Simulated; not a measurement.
**C on a W(100) slab cut from the Im-3m phase: a line through a two-coordinate scan**

One line of a two-coordinate grid on C on a W(100) slab cut from the Im-3m phase (4 atoms of substrate and one adsorbate in a 1 × 1 cell): height of C5 above the plane of W4 is varied, at position of C5 along the second surface vector, from above W4 = 0.53 Å.

The COD cell was measured well above room temperature, so it is larger than a cold one.

Method: DFT PBEsol, scalar-relativistic, plane waves, PAW.

1 further run of the same task is left out (set aside as unsound or not needed). Runs told in other sessions of the task aren't counted.

**1. The system as given**

The structure is monoclinic, space group Pm (No. 6). Conventional cell: a = 3.155 Å, b = 3.155 Å, c = 21.598 Å, α = 90.00°, β = 90.00°, γ = 90.00°. W (site symmetry m) has 4 W at 2.73 Å in its first shell of neighbours. W (site symmetry m) is surrounded by 13 W at 2.73 to 3.15 Å. W (site symmetry m) has 8 W at 2.63 to 2.77 Å in its first shell of neighbours. Around W (site symmetry m) lie 1 C at 1.82 Å. Around C (site symmetry m) lie 1 W at 1.82 Å.

As a file:

```
CELL_PARAMETERS angstrom
3.15453 0.00000 0.00000
0.00000 3.15453 0.00000
0.00000 0.00000 21.59763
ATOMIC_POSITIONS crystal
W 0.50000 0.50000 0.18521
W 0.00000 0.00000 0.25824
W 0.50000 0.50000 0.33393
W 0.00000 0.00000 0.39808
C 0.00000 0.16667 0.47865
```

This is the geometry of the first run shown, built on a cell relaxed beforehand with the same method.

**2. What is varied**

Atoms count from 1 in the order of the input.

C is moved along a line over the surface and along the normal, above a rigid substrate.

- position of C5 along the second surface vector, from above W4: 6 values from 0.00 to 2.63 Å, periodic
- height of C5 above the plane of W4: 7 values from 1.35 to 4.13 Å

Nothing else is relaxed. Points are written as (first, second).

**3. Point (0.53 Å, 1.74 Å)**

A dipole layer in the vacuum cancels the field that periodic copies would set up if the slab's two faces differ.

The input, input.yaml:

```yaml
crystal:
  lattice:
    - [3.1545348002, 0.0, 0.0]
    - [0.0, 3.1545348002, 0.0]
    - [0.0, 0.0, 21.5976290709]
  atoms:
    - { symbol: W, position: [0.5, 0.5, 0.1852055143] }
    - { symbol: W, position: [0.0, 0.0, 0.2582351693] }
    - { symbol: W, position: [0.5, 0.5, 0.3339290903] }
    - { symbol: W, position: [0.0, 0.0, 0.3980820785] }
    - { symbol: C, position: [0.0, 0.1666666667, 0.4786464772], spin: 2.0 }
basis:
  ecutwfc: 420
kpoints:
  mp_grid: { grid: [8, 8, 1] }
hamiltonian:
  xc: pbesol
  pseudopotentials: { kind: paw, paw: { folder: soft_1 } }
scf:
  occupations: { method: gaussian, width: 0.1 }
output:
  forces: true
  eigenvalues: true
  populations: true
magnetization:
  spin_polarized: true
efield:
  axis: 3
  dipole_correction: true
  ramp_width: 0.04
```

The run is started by

```console
$ dft run input.yaml --threads 1 --pin off --max-ram 3072MiB --backend cpu --events-out ev --progress --plain --runs-dir out
```

The program printed, shortened:

```text
Warning: <dir> the record states the generating functional pbe (its physics header spells it `PBE`), which answers neither for hamiltonian.xc's functional nor for the pbesol family's — results may be inconsistent (PPs are generated against a specific XC)
[...]
Warning: RAYON_NUM_THREADS=1 ignored (pool sized by the plan → 1); use --threads N
[...]
Pseudopotentials: kind: paw
Pseudopotential: W, paw, valence charge 14, recommended cutoff 420 eV (normal), <dir>
Pseudopotential: C, paw, valence charge 4, recommended cutoff 420 eV (normal), <dir>
Functional definition: PBEsol
[...]
Crystal: 5 atoms, lattice volume = 214.920 Å³
Basis set: ecut = 420 eV, 4241 PW (Γ), exchange–correlation on 48×48×300 points (8 copies of the dense FFT grid, shifted against one another)
Bands: 38, of which v1, the nominal top of the filled ones, is band 30 counted from 1 (29 counted from 0)
Symmetry: 2 space group operations
k-points: 25 of 64 (time reversal used)
[...]
Starting moments: Σ|m| = 2 μB on 1 of 5 sites
[...]
SCF iter   1: F=—  HF=-41270.472779 eV  |F-HF|=—  |Δ(HF+E_count)|=         —  Δρ=2.85e-2 (↑2.71e-2 ↓2.85e-2)  dr2=4.15e1  dr2_m=3.40e-1  M=0.984 μB ∫|m|=1.118 μB  β_m=0.59  ethr=3.10e-3  p=0.000 e·Å  D=3.75e-8 V/Å  ΔV_dip=-0.00 eV  dr2_dipole=8.96e0  V_vac-E_F(+/−)=7.26/7.26 eV  ⟨swp⟩=9.1 [...]
spin=Collinear: LDOS preconditioning applied to the charge; magnetization (m = ρ↑ − ρ↓) channel mixes plain (no charge-response kernel on spin).
[...]
density mixer auto → msr1: a metal under ldos (density of states about μ 1.59 of a free-electron gas's, 42 screened modes)
[...]
SCF iter  15: F=-41267.912722 eV  HF=-41267.912722 eV  |F-HF|=1.80e-9  |Δ(HF+E_count)|=   8.06e-9  Δρ=3.72e-7 (↑2.35e-7 ↓3.72e-7)  dr2=2.26e-9  dr2_m=7.78e-11  M=0.654 μB ∫|m|=0.881 μB  ethr=1.06e-11  p=-0.137 e·Å  D=-1.15e-1 V/Å  ΔV_dip=2.49 eV  dr2_dipole=4.09e-10  [...]
SCF converged after 15 iterations
Magnetization: 0.6537 μB (30.3269 up, 29.6731 down)
Absolute magnetization: 0.8848 μB (∫|ρ↑−ρ↓|, with the PAW one-centre terms)
Spin contamination: 0.1569 ħ² per cell (⟨S²⟩ above its minimum at these occupations)
Per-site moments (μB) at R_I (Å): [(-0.031425842308474415, 1.1269117505085213), (-0.0056090641132047, 1.1269117505085213), (0.051921325079933474, 1.0831797964519079), (0.013844720830146012, 0.749799646637978), (0.3805542200852732, 0.749799646637978)]
Free energy (F): -41267.912722 eV
[...]
E sigma→0 (E₀):  -41267.900865 eV
Entropy (-TS):   -0.023714 eV (-4.743 meV/atom)
Fermi energy:    3.146109 eV
Dipole field:    D = -0.115281 V/Å  (p = -0.136921 e·Å, saw-weighted, corrected)
Work function:   Φ+ = 6.6400 eV   Φ− = 4.1503 eV
Levels:          The Fermi level and band energies are counted from a zero that moves with the ramp; work functions are not
[...]
--- Forces (eV/Å), atoms counted from 1 ---
  atom   1  W      0.00000000    -0.04384007     2.20256334
  atom   2  W      0.00000000     0.11382946    -2.36531176
  atom   3  W      0.00000000    -0.16578924    -1.77750362
  atom   4  W      0.00000000    -0.94584185     0.83736130
  atom   5  C      0.00000000     1.04164779     1.10290950
[...]
--- Band table (eV; the first three rows and the last of 50) ---
[...]
--- Löwdin populations: 5 sites ---
  site symbol       q [e]    m [muB]
     0      W     13.9424    -0.0457
     1      W     13.8050    -0.0077
     2      W     13.8444     0.0854
     3      W     13.7426    -0.0276
     4      C      4.1787     0.6535
  spilling = 0.008114 (of n_electrons = 60.000000)
```

Run time: 75 s. Hardware: 1 thread of Arm Neoverse V1, shared host; peak memory 0.57 GiB.

Read from this run: work function 6.64 eV (top face), 4.15 eV (bottom face); dipole along +c -0.137 e·Å per cell.

**4. Point (0.53 Å, 2.14 Å)**

Edit input.yaml of step 3 so:

```diff
@@ -10,3 +10,3 @@
     - { symbol: W, position: [0.0, 0.0, 0.3980820785] }
-    - { symbol: C, position: [0.0, 0.1666666667, 0.4786464772], spin: 2.0 }
+    - { symbol: C, position: [0.0, 0.1666666667, 0.4971670286], spin: 2.0 }
 basis:
```

The run is started by

```console
$ dft run input.yaml --threads 1 --pin off --max-ram 3072MiB --backend cpu --events-out ev --progress --plain --runs-dir out
```

The program printed, shortened:

```text
Warning: <dir> the record states the generating functional pbe (its physics header spells it `PBE`), which answers neither for hamiltonian.xc's functional nor for the pbesol family's — results may be inconsistent (PPs are generated against a specific XC)
[...]
Warning: RAYON_NUM_THREADS=1 ignored (pool sized by the plan → 1); use --threads N
[...]
[... 4 set-up lines as earlier in the session ...]
[...]
Crystal: 5 atoms, lattice volume = 214.920 Å³
Basis set: ecut = 420 eV, 4241 PW (Γ), exchange–correlation on 48×48×300 points (8 copies of the dense FFT grid, shifted against one another)
Bands: 38, of which v1, the nominal top of the filled ones, is band 30 counted from 1 (29 counted from 0)
[... 1 set-up line as earlier in the session ...]
k-points: 25 of 64 (time reversal used)
[...]
Starting moments: Σ|m| = 2 μB on 1 of 5 sites
[...]
Free energy (F): -41267.123160 eV
[...]
E sigma→0 (E₀):  -41267.110865 eV
Entropy (-TS):   -0.024589 eV (-4.918 meV/atom)
Fermi energy:    3.174624 eV
Dipole field:    D = -0.112139 V/Å  (p = -0.133190 e·Å, saw-weighted, corrected)
Work function:   Φ+ = 6.6325 eV   Φ− = 4.2106 eV
Levels:          The Fermi level and band energies are counted from a zero that moves with the ramp; work functions are not
[...]
--- Forces (eV/Å), atoms counted from 1 ---
  atom   1  W      0.00000000    -0.02541975     2.14223123
  atom   2  W      0.00000000     0.07843260    -2.27979509
  atom   3  W      0.00000000    -0.14103165    -1.12377854
  atom   4  W      0.00000000     0.47256864     4.76162627
  atom   5  C      0.00000000    -0.38455064    -3.50028036
[...]
--- Band table (eV; the first three rows and the last of 50) ---
[...]
--- Löwdin populations: 5 sites ---
  site symbol       q [e]    m [muB]
     0      W     13.9510     0.1917
     1      W     13.7954    -0.0049
     2      W     13.8449     0.0969
     3      W     13.7097    -0.0327
     4      C      4.2054     0.7601
  spilling = 0.008226 (of n_electrons = 60.000000)
```

Run time: 75 s. Hardware: 1 thread of Arm Neoverse V1, shared host; peak memory 0.57 GiB.

This gives work function 6.63 eV (top face), 4.21 eV (bottom face); dipole along +c -0.133 e·Å per cell.

**5. Point (0.53 Å, 2.53 Å)**

Edit input.yaml of step 4 so:

```diff
@@ -10,3 +10,3 @@
     - { symbol: W, position: [0.0, 0.0, 0.3980820785] }
-    - { symbol: C, position: [0.0, 0.1666666667, 0.4971670286], spin: 2.0 }
+    - { symbol: C, position: [0.0, 0.1666666667, 0.5152245663], spin: 2.0 }
 basis:
@@ -24,2 +24,6 @@
   populations: true
+  write_density: true
+  write_potential: true
+  elf: true
+  volumetric_format: npy
 magnetization:
```

The run is started by

```console
$ dft run input.yaml --threads 1 --pin off --max-ram 3072MiB --backend cpu --events-out ev --progress --plain --runs-dir out
```

The program printed, shortened:

```text
Warning: <dir> the record states the generating functional pbe (its physics header spells it `PBE`), which answers neither for hamiltonian.xc's functional nor for the pbesol family's — results may be inconsistent (PPs are generated against a specific XC)
[...]
Warning: RAYON_NUM_THREADS=1 ignored (pool sized by the plan → 1); use --threads N
[...]
[... 4 set-up lines as earlier in the session ...]
[...]
Crystal: 5 atoms, lattice volume = 214.920 Å³
Basis set: ecut = 420 eV, 4241 PW (Γ), exchange–correlation on 48×48×300 points (8 copies of the dense FFT grid, shifted against one another)
Bands: 38, of which v1, the nominal top of the filled ones, is band 30 counted from 1 (29 counted from 0)
[... 1 set-up line as earlier in the session ...]
k-points: 25 of 64 (time reversal used)
[...]
Starting moments: Σ|m| = 2 μB on 1 of 5 sites
[...]
WARN: The output density's exchange-correlation potential varies sharply where the density is thin. Do not read a vacuum level from v_tot or v_xc, or from such a field of the output density. On a cell that repeats whose density bears no net charge and no dipole along the vacuum's axis use [...]
Per-site moments (μB) at R_I (Å): [(0.11515400671632693, 1.1269117505085213), (-0.005692370184943929, 1.1269117505085213), (0.0543300479212158, 1.0831797964519079), (-0.09019513336158173, 1.0659210048158634), (0.8874511718228302, 1.0659210048158634)]
Free energy (F): -41265.777478 eV
[...]
E sigma→0 (E₀):  -41265.762696 eV
Entropy (-TS):   -0.029563 eV (-5.913 meV/atom)
Fermi energy:    3.317132 eV
Dipole field:    D = -0.094501 V/Å  (p = -0.112241 e·Å, saw-weighted, corrected)
Work function:   Φ+ = 6.2966 eV   Φ− = 4.2556 eV
Levels:          The Fermi level and band energies are counted from a zero that moves with the ramp; work functions are not
[...]
--- Forces (eV/Å), atoms counted from 1 ---
  atom   1  W      0.00000000    -0.01799273     2.08124329
  atom   2  W      0.00000000     0.06391154    -2.17258331
  atom   3  W      0.00000000    -0.14163774    -0.73949321
  atom   4  W      0.00000000     0.43235757     3.84240911
  atom   5  C      0.00000000    -0.33663519    -3.01155279
[...]
--- Band table (eV; the first three rows and the last of 50) ---
[...]
--- Löwdin populations: 5 sites ---
  site symbol       q [e]    m [muB]
     0      W     13.9533     0.1803
     1      W     13.7836    -0.0155
     2      W     13.8378     0.0832
     3      W     13.7437    -0.1579
     4      C      4.1929     1.1663
  spilling = 0.008146 (of n_electrons = 60.000000)
```

It took 84 s on 1 thread of Arm Neoverse V1, shared host; peak memory 0.57 GiB.

From the log: work function 6.30 eV (top face), 4.26 eV (bottom face); dipole along +c -0.112 e·Å per cell.

Per atom:

| atom | moment in the atom's sphere (μB) | Löwdin electrons |
| --- | --- | --- |
| W1 | 0.12 | 13.95 |
| W2 | -0.01 | 13.78 |
| W3 | 0.05 | 13.84 |
| W4 | -0.09 | 13.74 |
| C5 | 0.89 | 4.19 |

The Löwdin counts miss 0.49 of the 60 electrons, which the atomic orbitals do not span, so they are no charges.

Density in a lattice plane of the grid's cell (edges 3.15 and 21.60 Å, at 0.000 of the third edge), which holds W and C.

Values in e/Å³, 12 rows by 6 columns:
```
0.00 0.00 0.00 0.00 0.00 0.00
0.00 0.00 0.00 0.00 0.00 0.00
0.00 0.00 0.00 0.00 0.00 0.00
0.00 0.00 0.00 0.00 0.00 0.00
0.03 0.04 0.03 0.01 0.01 0.01
0.93 1.56 0.85 0.17 0.07 0.20
5.54 3.03 0.38 0.18 0.37 3.04
0.32 0.32 0.30 0.28 0.29 0.32
5.50 4.08 0.50 0.26 0.50 4.08
0.11 0.13 0.17 0.19 0.17 0.13
0.01 0.01 0.01 0.01 0.01 0.01
0.00 0.00 0.00 0.00 0.00 0.00
```
Columns run along the first of these edges and rows up along the second, over one cell in 6 and 12 even steps from the bottom left corner. Atoms in the plane (fractional): W at (0.00, 0.26), W at (0.00, 0.40), C at (0.17, 0.52).

ELF in the same plane.

Ten even steps from ' ' (0.00) to '@' (0.94):
```
            
            
            
            
            
            
            
::==--      
@@@@@@**  ++
@@**%%**..**
::::--::....
  **::==::**
::::======::
--::--==--::
..**..--..**
..--++==++--
------------
::::::::::::
            
            
```
Columns run along the first of these edges and rows up along the second, over one cell in 6 and 20 even steps from the bottom left corner. Atoms in the plane (fractional): W at (0.00, 0.26), W at (0.00, 0.40), C at (0.17, 0.52).

Both are smooth fields of the valence electrons: close to the nuclei they are not physical.

Spin density (up less down) in a lattice plane of the grid's cell (edges 3.15 and 21.60 Å, at 0.000 of the third edge), which holds W and C.

Ten even steps from ' ' (-0.02 e/Å³) to '@' (0.51 e/Å³):
```
            
            
            
            
            
            
            
            
::++--..    
==@@--    ..
....        
            
            
            
            
            
            
            
            
            
```
Columns run along the first of these edges and rows up along the second, over one cell in 6 and 20 even steps from the bottom left corner. Atoms in the plane (fractional): W at (0.00, 0.26), W at (0.00, 0.40), C at (0.17, 0.52).

Outside the cores ELF peaks at 0.96 beside C, off the lines to its neighbours, 0.9 Å from C; 0.90 in the shell around C, 0.7 Å from C; 0.52 between the atoms, 1.7 Å from W.

[end of part 1 of 2]
